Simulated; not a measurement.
# F on a two-dimensional sheet of MoS₂: a line through a two-coordinate scan

Aim: follow the energy of F on a two-dimensional sheet of MoS₂ (3 atoms of substrate and one adsorbate in a 1 × 1 cell) along one coordinate, position of F4 along the long diagonal of the hexagonal surface cell, from above S3, with the other held at height of F4 above the plane of S3 = 1.25 Å.

The COD entry's cell or inner coordinates are ideal or old and differ from later refinements, so a difference from it is no clean test against experiment.

Computed with an electronic-structure code (DFT PBE+D3(BJ), scalar-relativistic, plane waves, PAW, unless a step's input says otherwise).

31 further runs of the same task are left out: 31 set aside as unsound or not needed. Runs told in other sessions of the task aren't counted.

## Step 1: The starting structure

Symmetry: P3m1, No. 156, trigonal system. Conventional cell: a = 3.135 Å, b = 3.135 Å, c = 20.219 Å, α = 90.00°, β = 90.00°, γ = 120.00°. Around S (site symmetry 3m) lie 3 Mo at 2.42 Å. Around Mo (site symmetry 3m) lie 6 S at 2.42 Å. S (site symmetry 3m) is surrounded by 1 F at 1.25 Å. F (site symmetry 3m) has 1 S at 1.25 Å in its first shell of neighbours.

Coordinates:

```cif
data_structure
_symmetry_space_group_name_H-M 'P3m1'
_symmetry_Int_Tables_number 156
_cell_length_a 3.1347
_cell_length_b 3.1347
_cell_length_c 20.2188
_cell_angle_alpha 90.000
_cell_angle_beta 90.000
_cell_angle_gamma 120.000
_cell_volume 172.05
loop_
_atom_site_label
_atom_site_type_symbol
_atom_site_symmetry_multiplicity
_atom_site_Wyckoff_symbol
_atom_site_fract_x
_atom_site_fract_y
_atom_site_fract_z
_atom_site_occupancy
S1 S 1 a 0.00000 0.00000 0.19784 1
Mo1 Mo 1 c 0.66667 0.33333 0.27743 1
S2 S 1 b 0.33333 0.66667 0.35703 1
F1 F 1 b 0.33333 0.66667 0.41886 1
```

This is the geometry of the first run shown, built on a cell relaxed beforehand with the same method.

## Step 2: Plan of the line

Atoms count from 1 in the order of the input.

F is moved along a line over the surface and along the normal, above a rigid substrate.

First coordinate, position of F4 along the long diagonal of the hexagonal surface cell, from above S3: 9 values from 0.00 to 4.83 Å, periodic. Second coordinate, height of F4 above the plane of S3: 8 values from −0.30 to 3.37 Å.

Nothing else is relaxed. Points are written as (first, second).

## Step 3: The run at (0.00 Å, 1.25 Å)

A dipole layer in the vacuum cancels the field that periodic copies would set up if the slab's two faces differ.

File input.yaml:

```yaml
crystal:
  lattice:
    - [3.134659264, 0.0, 0.0]
    - [-1.567329632, 2.7146945548, 0.0]
    - [0.0, 0.0, 20.2187883375]
  atoms:
    - { symbol: S, position: [0.0, 0.0, 0.1978357918] }
    - { symbol: Mo, position: [0.6666666667, 0.3333333333, 0.2774347342] }
    - { symbol: S, position: [0.3333333333, 0.6666666667, 0.3570336766] }
    - { symbol: F, position: [0.3333333333, 0.6666666667, 0.4188573616], spin: 1.0 }
basis:
  ecutwfc: 420
kpoints:
  mp_grid: { grid: [9, 9, 1] }
hamiltonian:
  xc: pbe
  pseudopotentials: { kind: paw, paw: { folder: soft_1 } }
  dispersion: d3bj
scf:
  occupations: { method: gaussian, width: 0.1 }
output:
  forces: true
  eigenvalues: true
  populations: true
magnetization:
  spin_polarized: true
efield:
  axis: 3
  dipole_correction: true
  ramp_width: 0.04
```

Launch:

```
> dft run input.yaml --threads 1 --pin off --max-ram 3072MiB --backend cpu --events-out ev --progress --plain --runs-dir out
```

Standard output, shortened:

```text
Warning: RAYON_NUM_THREADS=1 ignored (pool sized by the plan → 1); use --threads N
[...]
Pseudopotentials: kind: paw
Pseudopotential: S, paw, valence charge 6, recommended cutoff 420 eV (normal), <dir>
Pseudopotential: Mo, paw, valence charge 14, recommended cutoff 420 eV (normal), <dir>
Pseudopotential: F, paw, valence charge 7, recommended cutoff 420 eV (normal), <dir>
Functional definition: PBE
[...]
Crystal: 4 atoms, lattice volume = 172.055 Å³
Basis set: ecut = 420 eV, 3331 PW (Γ), exchange–correlation on 48×48×288 points (8 copies of the dense FFT grid, shifted against one another)
Bands: 21, of which v1, the nominal top of the filled ones, is band 17 counted from 1 (16 counted from 0)
Symmetry: 6 space group operations
k-points: 12 of 81 (time reversal used)
[...]
Starting moments: Σ|m| = 1 μB on 1 of 4 sites
[...]
SCF iter   1: F=—  HF=-7564.430885 eV  |F-HF|=—  |Δ(HF+E_count)|=         —  Δρ=4.12e-2 (↑3.20e-2 ↓4.12e-2)  dr2=1.17e1  dr2_m=1.13e0  M=0.014 μB ∫|m|=0.109 μB  β_m=0.30  ethr=3.10e-3  p=-0.000 e·Å  D=-3.79e-7 V/Å  ΔV_dip=0.00 eV  dr2_dipole=2.51e0  V_vac-E_F(+/−)=4.81/4.81 eV  ⟨swp⟩=10.9 [...]
density mixer auto → broyden: gapped, with few screened modes (density of states about μ 1.70 of a free-electron gas's, 12 screened modes)
[...]
SCF iter  21: F=-7564.756702 eV  HF=-7564.756702 eV  |F-HF|=3.64e-12  |Δ(HF+E_count)|=   1.04e-9  Δρ=8.81e-8 (↑8.32e-8 ↓8.81e-8)  dr2=3.07e-11  dr2_m=1.75e-12  M=0.000 μB ∫|m|=0.000 μB  ethr=1.00e-12  p=0.180 e·Å  D=1.89e-1 V/Å  ΔV_dip=-3.82 eV  dr2_dipole=4.99e-12  [...]
WARN: the starting moments were not kept: the SCF closed with an absolute magnetisation of 1.6e-6 μB, where they sum to 1 μB in size (1 site). That is at most 0.1 of that sum. Measured as dr2_m measures the in/out step, that magnetisation stands 4.5e-13 eV from none, at or under the [...]
this state was not tested for a lower state beside it, because the mixer in use, unlike msr1, does not test its closes by its own steps (another_mixer; see scf.mixing.algorithm and scf.lower_state_search)
SCF converged after 21 iterations
Magnetization: 0.0000 μB (16.5000 up, 16.5000 down)
Absolute magnetization: 0.0000 μB (∫|ρ↑−ρ↓|, with the PAW one-centre terms)
Spin contamination: 0.0000 ħ² per cell (⟨S²⟩ above its minimum at these occupations)
Per-site moments (μB) at R_I (Å): [(1.7892178274980298e-7, 0.9990263307375782), (3.114598540323994e-7, 0.9990263307375782), (9.413139931287473e-8, 0.51562500051945), (-2.05326613482077e-7, 0.51562500051945)]
Free energy (F): -7564.756702 eV
[...]
E sigma→0 (E₀):  -7564.746558 eV
Entropy (-TS):   -0.020289 eV (-5.072 meV/atom)
Fermi energy:    2.186201 eV
Dipole field:    D = 0.188961 V/Å  (p = 0.179670 e·Å, saw-weighted, corrected)
Work function:   Φ+ = 1.3892 eV   Φ− = 5.2100 eV
Levels:          The Fermi level and band energies are counted from a zero that moves with the ramp; work functions are not
[...]
--- Forces (eV/Å), atoms counted from 1 ---
  atom   1  S     -0.00000000     0.00000000    -0.32536163
  atom   2  Mo     0.00000000     0.00000000     1.73950060
  atom   3  S     -0.00000000     0.00000000   -34.46986511
  atom   4  F      0.00000000     0.00000000    33.05563529
[...]
--- Band table (eV; the first three rows and the last of 24) ---
[... band rows left out ...]
[...]
--- Löwdin populations: 4 sites ---
  site symbol       q [e]    m [muB]
     0      S      6.0698     0.0000
     1     Mo     13.8324     0.0000
     2      S      5.3182     0.0000
     3      F      7.3723    -0.0000
  spilling = 0.012344 (of n_electrons = 33.000000)
```

Wall time 46 s (1 thread of AMD EPYC, shared host); peak memory 0.46 GiB.

From the log: work function 1.39 eV (top face), 5.21 eV (bottom face); dipole along +c 0.180 e·Å per cell.

## Step 4: Point (1.81 Å, 1.25 Å)

input.yaml, as its differences from that of step 3:

```diff
@@ -9,3 +9,3 @@
     - { symbol: S, position: [0.3333333333, 0.6666666667, 0.3570336766] }
-    - { symbol: F, position: [0.3333333333, 0.6666666667, 0.4188573616], spin: 1.0 }
+    - { symbol: F, position: [0.6666666667, 0.3333333333, 0.4188573616], spin: 1.0 }
 basis:
```

Launch:

```
> dft run input.yaml --threads 1 --pin off --max-ram 3072MiB --backend cpu --events-out ev --progress --plain --runs-dir out
```

Standard output, shortened:

```text
[...]
WARN: the starting moments were not kept: the SCF closed with an absolute magnetisation of 2.2e-5 μB, where they sum to 1 μB in size (1 site). That is at most 0.1 of that sum. Measured as dr2_m measures the in/out step, that magnetisation stands 2.0e-10 eV from none, at or under the [...]
SCF converged after 16 iterations
Magnetization: 0.0000 μB (16.5000 up, 16.5000 down)
Absolute magnetization: 0.0000 μB (∫|ρ↑−ρ↓|, with the PAW one-centre terms)
Spin contamination: 0.0000 ħ² per cell (⟨S²⟩ above its minimum at these occupations)
Per-site moments (μB) at R_I (Å): [(1.1492086854474792e-7, 0.9990263307375782), (5.040666156074337e-6, 0.9990263307375782), (5.1311875552871085e-6, 0.9072996250883832), (7.888985502947026e-6, 0.9072996250883832)]
Free energy (F): -7568.401132 eV
[...]
E sigma→0 (E₀):  -7568.393161 eV
Entropy (-TS):   -0.015941 eV (-3.985 meV/atom)
Fermi energy:    -0.891674 eV
Dipole field:    D = -0.161332 V/Å  (p = -0.153400 e·Å, saw-weighted, corrected)
Work function:   Φ+ = 8.3790 eV   Φ− = 5.1171 eV
Levels:          The Fermi level and band energies are counted from a zero that moves with the ramp; work functions are not
[...]
--- Forces (eV/Å), atoms counted from 1 ---
  atom   1  S      0.00000000     0.00000000     0.34553148
  atom   2  Mo    -0.00000000     0.00000000    -0.92060068
  atom   3  S     -0.00000000     0.00000000    -1.42031576
  atom   4  F      0.00000000     0.00000000     1.99538439
[...]
--- Band table (eV; the first three rows and the last of 24) ---
  k-point 0 ↑: bands = ["-62.3889", "-36.4979", "-36.3144", "-36.3144", "-22.9942", "-15.5854", "-14.3390", "-7.0836", "-4.6580", "-4.6580", "-4.0781", "-3.7186", "-3.7186", "-2.3981", "-1.5869", "-1.4519", "-1.4519", "-0.6394", "-0.6394", "2.5130", "2.5130"]
[...]
--- Löwdin populations: 4 sites ---
  site symbol       q [e]    m [muB]
     0      S      6.0389     0.0000
     1     Mo     13.7183     0.0000
     2      S      5.5498     0.0000
     3      F      7.4157     0.0000
  spilling = 0.008403 (of n_electrons = 33.000000)
```

Wall time 37 s (1 thread of AMD EPYC, shared host); peak memory 0.47 GiB.

From the log: work function 8.38 eV (top face), 5.12 eV (bottom face); dipole along +c -0.153 e·Å per cell.

## Step 5: Grid point (2.41 Å, 1.25 Å)

input.yaml, as its differences from that of step 4:

```diff
@@ -9,3 +9,3 @@
     - { symbol: S, position: [0.3333333333, 0.6666666667, 0.3570336766] }
-    - { symbol: F, position: [0.6666666667, 0.3333333333, 0.4188573616], spin: 1.0 }
+    - { symbol: F, position: [0.7777777778, 0.2222222222, 0.4188573616], spin: 1.0 }
 basis:
```

Launch:

```
> dft run input.yaml --threads 1 --pin off --max-ram 3072MiB --backend cpu --events-out ev --progress --plain --runs-dir out
```

Standard output, shortened:

```text
Warning: RAYON_NUM_THREADS=1 ignored (pool sized by the plan → 1); use --threads N
[...]
[... 5 set-up lines as earlier in the session ...]
[...]
Crystal: 4 atoms, lattice volume = 172.055 Å³
Basis set: ecut = 420 eV, 3331 PW (Γ), exchange–correlation on 48×48×288 points (8 copies of the dense FFT grid, shifted against one another)
Bands: 21, of which v1, the nominal top of the filled ones, is band 17 counted from 1 (16 counted from 0)
Symmetry: 2 space group operations
k-points: 25 of 81 (time reversal used)
[...]
Starting moments: Σ|m| = 1 μB on 1 of 4 sites
[...]
WARN: the starting moments were not kept: the SCF closed with an absolute magnetisation of 4.7e-6 μB, where they sum to 1 μB in size (1 site). That is at most 0.1 of that sum. Measured as dr2_m measures the in/out step, that magnetisation stands 5.1e-12 eV from none, at or under the [...]
Per-site moments (μB) at R_I (Å): [(-2.636068554272367e-7, 0.9990263306834474), (1.6774942508996876e-6, 0.9990263306809642), (2.554636899356273e-7, 0.836267271857498), (7.667267941985375e-7, 0.836267271857498)]
Free energy (F): -7568.686297 eV
[...]
E sigma→0 (E₀):  -7568.681810 eV
Entropy (-TS):   -0.008973 eV (-2.243 meV/atom)
Fermi energy:    -0.457624 eV
Dipole field:    D = -0.126757 V/Å  (p = -0.120525 e·Å, saw-weighted, corrected)
Work function:   Φ+ = 7.5468 eV   Φ− = 4.9839 eV
Levels:          The Fermi level and band energies are counted from a zero that moves with the ramp; work functions are not
[...]
--- Forces (eV/Å), atoms counted from 1 ---
  atom   1  S     -0.01728678     0.00998053     0.33089691
  atom   2  Mo    -0.78385788     0.45256056    -0.65217606
  atom   3  S      0.41071548    -0.23712669    -1.41561416
  atom   4  F      0.39043033    -0.22541506     1.73689103
[...]
--- Band table (eV; the first three rows and the last of 50) ---
[... band rows left out ...]
[...]
--- Löwdin populations: 4 sites ---
  site symbol       q [e]    m [muB]
     0      S      6.0441    -0.0000
     1     Mo     13.7406     0.0000
     2      S      5.5319     0.0000
     3      F      7.4011     0.0000
  spilling = 0.008553 (of n_electrons = 33.000000)
```

It took 63 s on 1 thread of AMD EPYC, shared host; peak memory 0.5 GiB.

This gives work function 7.55 eV (top face), 4.98 eV (bottom face); dipole along +c -0.121 e·Å per cell.

[end of part 1 of 2]
